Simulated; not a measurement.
# GaN: a N vacancy, part 2 of 3

Aim: put a N vacancy into a supercell of GaN (F-43m host), relax it, and see where its spin, its levels and any extra charge sit.

DFT PBE, scalar-relativistic, plane waves, PAW.

## Step 4: The neutral defect

input.yaml reads:

```yaml
crystal:
  lattice:
    - [0.0, 6.760502, 6.760502]
    - [6.760502, 0.0, 6.760502]
    - [6.760502, 6.760502, 0.0]
  atoms:
    - { symbol: Ga, position: [0.0001006079, -0.0001202645, -0.000165945] }
    - { symbol: Ga, position: [4.6302e-06, -0.0002393018, 0.3334829883] }
    - { symbol: Ga, position: [-6.6147e-06, -0.0002296155, 0.6663999911] }
    - { symbol: Ga, position: [-2.2863e-06, 0.3335362089, -0.0002785092] }
    - { symbol: Ga, position: [0.0078851601, 0.3306258687, 0.3305764603], spin: 0.2 }
    - { symbol: Ga, position: [-1.6224e-05, 0.3335483808, 0.6663953106] }
    - { symbol: Ga, position: [-6.9134e-06, 0.6664418184, -0.0002825414] }
    - { symbol: Ga, position: [2.7799e-06, 0.6664464964, 0.3334897067] }
    - { symbol: Ga, position: [-0.0002019587, 0.6666592274, 0.6665971716] }
    - { symbol: Ga, position: [0.333760927, -0.0002324709, -0.0002828246] }
    - { symbol: Ga, position: [0.3308086976, 0.0077672748, 0.3305311683], spin: 0.2 }
    - { symbol: Ga, position: [0.3337483477, -0.000213528, 0.6663868548] }
    - { symbol: Ga, position: [0.3308524891, 0.3306358174, 0.0075655005], spin: 0.2 }
    - { symbol: Ga, position: [0.3308384809, 0.3306220414, 0.3305690315], spin: 0.2 }
    - { symbol: Ga, position: [0.333811735, 0.3336184993, 0.6661008372] }
    - { symbol: Ga, position: [0.3337624122, 0.6664535024, -0.0002920159] }
    - { symbol: Ga, position: [0.3338126916, 0.6662067303, 0.3335173159] }
    - { symbol: Ga, position: [0.3338078059, 0.6662122999, 0.6660970804] }
    - { symbol: Ga, position: [0.6666698754, -0.0002156575, -0.0002918192] }
    - { symbol: Ga, position: [0.6666750794, -0.0002219592, 0.3334798008] }
    - { symbol: Ga, position: [0.6668599631, -0.0003993863, 0.6665865191] }
    - { symbol: Ga, position: [0.6666660343, 0.3335524808, -0.0002786527] }
    - { symbol: Ga, position: [0.6664060059, 0.3336060326, 0.3335314791] }
    - { symbol: Ga, position: [0.6663929936, 0.3336156585, 0.6661122587] }
    - { symbol: Ga, position: [0.6668687431, 0.666667716, -0.000483704] }
    - { symbol: Ga, position: [0.6663871414, 0.6662103019, 0.3335202048] }
    - { symbol: Ga, position: [0.6668635803, 0.6666664349, 0.666591209] }
    - { symbol: "N", position: [0.2500696288, 0.2498705984, 0.5820422899] }
    - { symbol: "N", position: [0.2500798092, 0.2498548375, 0.9176486341] }
    - { symbol: "N", position: [0.2500753887, 0.5821176324, 0.2497890293] }
    - { symbol: "N", position: [0.2499939079, 0.5832781855, 0.5831826319] }
    - { symbol: "N", position: [0.2500744358, 0.582116207, 0.9176498916] }
    - { symbol: "N", position: [0.2500774569, 0.9177352934, 0.2497893867] }
    - { symbol: "N", position: [0.2500665441, 0.9177467368, 0.5820349742] }
    - { symbol: "N", position: [0.2501345364, 0.9165452264, 0.9164788533] }
    - { symbol: "N", position: [0.5823237891, 0.2498627008, 0.2498059714] }
    - { symbol: "N", position: [0.5834742474, 0.24979064, 0.5831938129] }
    - { symbol: "N", position: [0.5823332066, 0.2498708044, 0.9176487599] }
    - { symbol: "N", position: [0.5834758435, 0.5832678982, 0.2497110806] }
    - { symbol: "N", position: [0.5834710473, 0.5832755894, 0.5831822418] }
    - { symbol: "N", position: [0.5835077388, 0.5832974608, 0.9164184092] }
    - { symbol: "N", position: [0.5823118553, 0.9177498712, 0.2497912089] }
    - { symbol: "N", position: [0.5834958471, 0.9165019548, 0.5832225169] }
    - { symbol: "N", position: [0.58350436, 0.9164994269, 0.9164128357] }
    - { symbol: "N", position: [0.9179522738, 0.2498452617, 0.2498032493] }
    - { symbol: "N", position: [0.9179298657, 0.249855782, 0.5820646772] }
    - { symbol: "N", position: [0.9167614312, 0.2499122117, 0.9164922288] }
    - { symbol: "N", position: [0.9179454581, 0.5821094807, 0.2497989983] }
    - { symbol: "N", position: [0.9166962842, 0.5832908675, 0.5832352136] }
    - { symbol: "N", position: [0.9167022758, 0.5832787857, 0.9164292467] }
    - { symbol: "N", position: [0.9167618544, 0.9165369244, 0.2498623443] }
    - { symbol: "N", position: [0.9166896342, 0.9164901082, 0.5832331923] }
    - { symbol: "N", position: [0.9167595298, 0.9165357852, 0.9164866421] }
magnetization:
  spin_polarized: true
basis:
  ecutwfc: 420
  fft_grid_basis: typed
kpoints:
  mp_grid: { grid: [2, 2, 2] }
hamiltonian:
  xc: pbe
  pseudopotentials: { kind: paw }
scf:
  occupations: { method: gaussian, width: 0.05 }
output:
  forces: true
  stress: false
  eigenvalues: true
  bader: true
  write_density: true
  volumetric_format: npy
  populations: true
```

Command:

```
dft run input.yaml --threads 8 --pin off --max-ram 16384MiB --backend cpu --events-out ev --progress --plain --runs-dir out
```

Output:

```text
Warning: at least one further symmetry operation maps every atom of the structure, as the run holds it, onto an atom to within 2.86e-5 (fractional), and is not used: no operation is sought that the atoms, as the run holds them, miss by more than 2.00e-5, twice crystal.symmetry.tolerance (1.0e-5). The run uses 1 unitary operations. The run imposes no operation that its atoms and lattice do not hold. Figures that only the operations left out would make equal are not made equal, and some can differ by far more than the structure misses those operations by: interpolated phonon frequencies and what the tetrahedron methods give by atom among them (crystal.symmetry.tolerance lists what is known). If the more symmetric structure is meant (of a frozen-density pass: in the run whose state it reads), write the positions to more decimals or symmetrise them. If the atoms are displaced on purpose, the operation is rightly left out
Warning: RAYON_NUM_THREADS=8 ignored (pool sized by the plan → 8); use --threads N
Engine: dft, aarch64-unknown-linux-gnu
Pseudopotentials: kind: paw
Pseudopotential: Ga, paw, valence charge 13, recommended cutoff 420 eV (normal), Ga.paw
Pseudopotential: N, paw, valence charge 5, recommended cutoff 420 eV (normal), N.paw
Functional definition: PBE
  parameter kappa = 0.804
  parameter beta = 0.06672455060314922
  exchange = pbe_x(kappa = kappa, mu = beta*pi^2/3)
  correlation = pbe_c(beta = beta)
Crystal: 53 atoms, lattice volume = 617.969 Å³
Basis set: ecut = 420 eV, 12039 PW (Γ), exchange–correlation on 128×128×128 points (8 copies of the dense FFT grid, shifted against one another)
Bands: 294, of which v1, the nominal top of the filled ones, is band 241 counted from 1 (240 counted from 0)
Symmetry: 1 space group operations
Space group: P1 (ITA 1), of the structure as read, at distance tolerance 8.5e-5 Å
Magnetic group: BNS 1.1 (UNI 1), of the structure as read, at distance tolerance 8.5e-5 Å
k-points: 8
Non-local potential: Ga, projectors of the file, l = 0: 2, l = 1: 2, l = 2: 3, l = 3: 1
Non-local potential: N, projectors of the file, l = 0: 2, l = 1: 2, l = 2: 1
PAW form: soft (Blöchl's): semilocal exchange-correlation on the pseudo side does not see the compensation charge
PAW one-centre angular grid: Ga, 590 points (default); XC on 64 Gauss nodes
PAW one-centre angular grid: N, 110 points (default); XC on 64 Gauss nodes
Initial density: superposition of atomic densities (chi_scale 0.1, normalization cell, long waves kept (reshape's long-wave potential 0.23 eV rms))
Starting moments: Σ|m| = 0.8 μB on 4 of 53 sites
Initial wavefunctions: pseudopotential atomic-orbital guess
Functional: x = pbe(κ = 0.804, μ = 0.2195149727645171), c = pbe(β = 0.06672455060314922)
SCF iter   1: F=—  HF=-112162.299422 eV  |F-HF|=—  |Δ(HF+E_count)|=         —  Δρ=5.21e-2 (↑4.97e-2 ↓5.21e-2)  dr2=6.10e1  dr2_m=3.34e-1  M=0.277 μB ∫|m|=0.284 μB  β_m=0.30  ethr=3.10e-3  ⟨swp⟩=5.6  Hψ=15350  notcnv=0  defer=25
preconditioner: auto → Kerker (q_TF=auto, 2.617 Å⁻¹)  [metal: Δε(μ)=0.013 eV  Ē_g=16.698 eV  σ=0.050 eV  W_gap=0.15  n_scr=168 (ndim 8)  ℏωp=32.8 eV  f_vac=0.000  D(μ)=14.07/eV (n_scr^D=88)]
spin=Collinear: Kerker preconditioning applied to the charge; magnetization (m = ρ↑ − ρ↓) channel mixes plain (no charge-response kernel on spin).
SCF iter   2: F=—  HF=-112151.563407 eV  |F-HF|=—  |Δ(HF+E_count)|=    1.07e1  Δρ=3.26e-2 (↑3.08e-2 ↓3.26e-2)  dr2=2.29e1  dr2_m=1.67e-1  M=0.344 μB ∫|m|=0.354 μB  β_m=0.30  ethr=3.10e-3  ⟨swp⟩=2.0  Hψ=6510  notcnv=0  defer=776
SCF iter   3: F=—  HF=-112146.200006 eV  |F-HF|=—  |Δ(HF+E_count)|=    5.36e0  Δρ=1.47e-2 (↑1.38e-2 ↓1.47e-2)  dr2=3.09e0  dr2_m=8.41e-2  M=0.444 μB ∫|m|=0.457 μB  β_m=0.30  ethr=3.10e-3  ⟨swp⟩=2.0  Hψ=7826  notcnv=0  defer=776
[... 9 lines left out ...]
spin-set hold released at iteration 11 (site moments contracting): the magnetisation degrees of freedom join the quasi-Newton model from the next iteration; the mixer history was flushed
[... 4 lines left out ...]
[... 84 lines left out ...]
  max |Σ_I F_I| component: 1.21e-7 eV/Å
--- Band table (eV; the first three rows and the last of 16) ---
[... 4 lines left out ...]
--- Löwdin populations: 53 sites ---
  site symbol       q [e]    m [muB]
     0     Ga     12.2422     0.0006
     1     Ga     12.2442     0.0045
     2     Ga     12.2442     0.0045
     3     Ga     12.2442     0.0045
     4     Ga     12.4425     0.1194
     5     Ga     12.2442     0.0045
     6     Ga     12.2442     0.0045
     7     Ga     12.2442     0.0045
     8     Ga     12.2419     0.0011
     9     Ga     12.2442     0.0045
    10     Ga     12.4427     0.1194
    11     Ga     12.2442     0.0045
    12     Ga     12.4424     0.1194
    13     Ga     12.4425     0.1194
    14     Ga     12.2463     0.0156
    15     Ga     12.2442     0.0045
    16     Ga     12.2463     0.0156
    17     Ga     12.2463     0.0156
    18     Ga     12.2442     0.0045
    19     Ga     12.2442     0.0045
    20     Ga     12.2419     0.0011
    21     Ga     12.2442     0.0045
    22     Ga     12.2463     0.0156
    23     Ga     12.2463     0.0156
    24     Ga     12.2419     0.0011
    25     Ga     12.2463     0.0156
    26     Ga     12.2419     0.0011
    27      N      5.7114     0.0144
    28      N      5.7114     0.0144
    29      N      5.7114     0.0144
    30      N      5.7230     0.0039
    31      N      5.7114     0.0144
    32      N      5.7114     0.0144
    33      N      5.7114     0.0144
    34      N      5.7227     0.0036
    35      N      5.7114     0.0144
    36      N      5.7230     0.0039
    37      N      5.7114     0.0144
    38      N      5.7230     0.0039
    39      N      5.7230     0.0039
    40      N      5.7249     0.0038
    41      N      5.7114     0.0144
    42      N      5.7250     0.0038
    43      N      5.7250     0.0038
    44      N      5.7114     0.0144
    45      N      5.7114     0.0144
    46      N      5.7227     0.0036
    47      N      5.7114     0.0144
    48      N      5.7249     0.0038
    49      N      5.7250     0.0038
    50      N      5.7227     0.0036
    51      N      5.7249     0.0038
    52      N      5.7227     0.0036
  spilling = 0.001959 (of n_electrons = 481.000000)
--- Bader charges: 53 sites ---
  site symbol  charge [e]  shift [e]    m [muB]
     0     Ga      1.5513     0.0120     0.0011
     1     Ga      1.5509     0.0120     0.0036
     2     Ga      1.5509     0.0120     0.0036
     3     Ga      1.5508     0.0120     0.0036
     4     Ga      1.1298     0.0085     0.1144
     5     Ga      1.5508     0.0120     0.0036
     6     Ga      1.5508     0.0120     0.0036
     7     Ga      1.5508     0.0120     0.0036
     8     Ga      1.5521     0.0120     0.0013
     9     Ga      1.5508     0.0120     0.0036
    10     Ga      1.1294     0.0085     0.1144
    11     Ga      1.5508     0.0120     0.0036
    12     Ga      1.1299     0.0085     0.1144
    13     Ga      1.1298     0.0085     0.1144
    14     Ga      1.5405     0.0117     0.0131
    15     Ga      1.5508     0.0120     0.0036
    16     Ga      1.5405     0.0117     0.0131
    17     Ga      1.5405     0.0117     0.0131
    18     Ga      1.5508     0.0120     0.0036
    19     Ga      1.5508     0.0120     0.0036
    20     Ga      1.5521     0.0120     0.0013
    21     Ga      1.5508     0.0120     0.0036
    22     Ga      1.5405     0.0117     0.0131
    23     Ga      1.5405     0.0117     0.0131
    24     Ga      1.5521     0.0120     0.0013
    25     Ga      1.5405     0.0117     0.0131
    26     Ga      1.5521     0.0120     0.0013
    27      N     -1.5323     0.0117     0.0187
    28      N     -1.5323     0.0117     0.0187
    29      N     -1.5323     0.0117     0.0187
    30      N     -1.5521     0.0120     0.0051
    31      N     -1.5323     0.0117     0.0187
    32      N     -1.5323     0.0117     0.0186
    33      N     -1.5323     0.0117     0.0186
    34      N     -1.5529     0.0120     0.0053
    35      N     -1.5323     0.0117     0.0187
    36      N     -1.5521     0.0120     0.0051
    37      N     -1.5323     0.0117     0.0187
    38      N     -1.5521     0.0120     0.0051
    39      N     -1.5521     0.0120     0.0051
    40      N     -1.5540     0.0121     0.0040
    41      N     -1.5323     0.0117     0.0186
    42      N     -1.5540     0.0121     0.0040
    43      N     -1.5540     0.0121     0.0040
    44      N     -1.5323     0.0117     0.0187
    45      N     -1.5323     0.0117     0.0187
    46      N     -1.5529     0.0120     0.0053
    47      N     -1.5323     0.0117     0.0187
    48      N     -1.5540     0.0121     0.0040
    49      N     -1.5540     0.0121     0.0040
    50      N     -1.5529     0.0120     0.0053
    51      N     -1.5540     0.0121     0.0040
    52      N     -1.5529     0.0120     0.0053
  estimated error of the sums over rays = 4.9e-4 e
```

It took 2.4 min on 8 threads of Arm Neoverse V2, shared host; peak memory 6.9 GiB.

Spin density, up less down.

Spin density, up less down in a lattice plane of the grid's cell (edges 9.56 and 9.56 Å, at 0.250 of the third edge), which holds N.

Ten even steps from ' ' (-7.06 × 10⁻³ e/Å³) to '@' (27.75 × 10⁻³ e/Å³):
```
::::::::::==%%==::::::..--%%++::::::::::::::--::
::::::::::..::##--::....::**==  ..::::::::::--::
::::::::::::....::::::::::::::....::::::::::::::
::::::::::----::::::::::::::::::::----::::::::::
::::::::::--------::::::::::::::--------::::::::
::::::::::::--------::::::::::::::------::::::::
..::::::::....::::::::::::::::::::::::::....::::
::..::..::==::....::::::::----::::::::::....----
::..::::::--%%%%--::::::::::----::::::::::==@@##
....::::::....----::::::::::::::::::::::::::----
::--========--::::..::::::::::::::::::::::::....
==**##**++++####++--::::::::::::::::::::::::..::
==##@@%%++==**@@%%**--..::::::::----::::::::::::
::**@@@@++::--**@@%%++::--##--..------::..==##::
..--**##++::..::++##**--..##**  ::------::  **##
::..--++++==----==++++--::::==::..::----::..::==
::..::--==++**####**++--::::::::::::::::::::::::
....::::--==##@@@@%%**--::::::..::::::::::::::::
::::::..::::--**####++--::....::::::::::::::::::
::::::::::::..::--==--::..::::::::::::::::::::::
```
Columns run along the first of these edges and rows up along the second, over one cell in 24 and 20 even steps from the bottom left corner. Atoms in the plane (fractional): N at (0.25, 0.58), N at (0.25, 0.92), N at (0.58, 0.25), N at (0.58, 0.58), N at (0.58, 0.92), N at (0.92, 0.25), N at (0.92, 0.58), N at (0.92, 0.92).

**What does the spin density show?**

The supercell carries 0.9 μB. The unpaired spin is localised: about 80 % lies on the atoms within 3.2 Å of the site, which are 30 % of all atoms; mostly on four Ga atoms 1.9 Å from the site (50 % together).

Density of the defect cell less that of the perfect one in a lattice plane of the grid's cell (edges 9.56 and 9.56 Å, at 0.250 of the third edge), which holds N.

Values in e/Å³, 12 rows by 12 columns:
```
 0.00  0.00 -0.01 -0.01  0.00  0.00 -0.01  0.00 -0.02  0.00  0.00  0.00
 0.00  0.00  0.00 -0.05 -0.01  0.00 -0.01 -0.01 -0.04  0.00  0.00  0.00
-0.01  0.00  0.00  0.00 -0.02  0.00  0.00  0.00 -0.02  0.00  0.00  0.00
 0.00  0.00 -0.02 -0.05 -0.01  0.00  0.00  0.00  0.00 -0.01 -0.05 -0.02
 0.01  0.00  0.02 -0.01 -0.01  0.00  0.00  0.00  0.00  0.00 -0.01  0.00
 0.03  0.01  0.01  0.03 -0.01 -0.01  0.00  0.01  0.00  0.00 -0.01 -0.01
 0.00  0.02 -0.02 -0.01  0.00 -0.01 -0.01  0.00  0.00  0.00 -0.01  0.00
 0.01  0.15 -0.65 -0.71  0.14  0.01 -0.02 -0.02 -0.01 -0.01 -0.02 -0.01
 0.02 -0.01 -0.71 -3.50 -0.71 -0.01  0.03 -0.01 -0.05  0.00 -0.05 -0.01
 0.02  0.01 -0.02 -0.72 -0.65 -0.02  0.01  0.02 -0.01  0.00  0.00 -0.01
-0.01  0.00  0.01 -0.01  0.15  0.01  0.01  0.00 -0.01  0.00  0.00  0.00
 0.00  0.00  0.01  0.02  0.01  0.01  0.02  0.01  0.00  0.00  0.00 -0.01
```
Columns run along the first of these edges and rows up along the second, over one cell in 12 and 12 even steps from the bottom left corner. Atoms in the plane (fractional): N at (0.25, 0.58), N at (0.25, 0.92), N at (0.58, 0.25), N at (0.58, 0.58), N at (0.58, 0.92), N at (0.92, 0.25), N at (0.92, 0.58), N at (0.92, 0.92).

(Continued in part 3 of 3.)
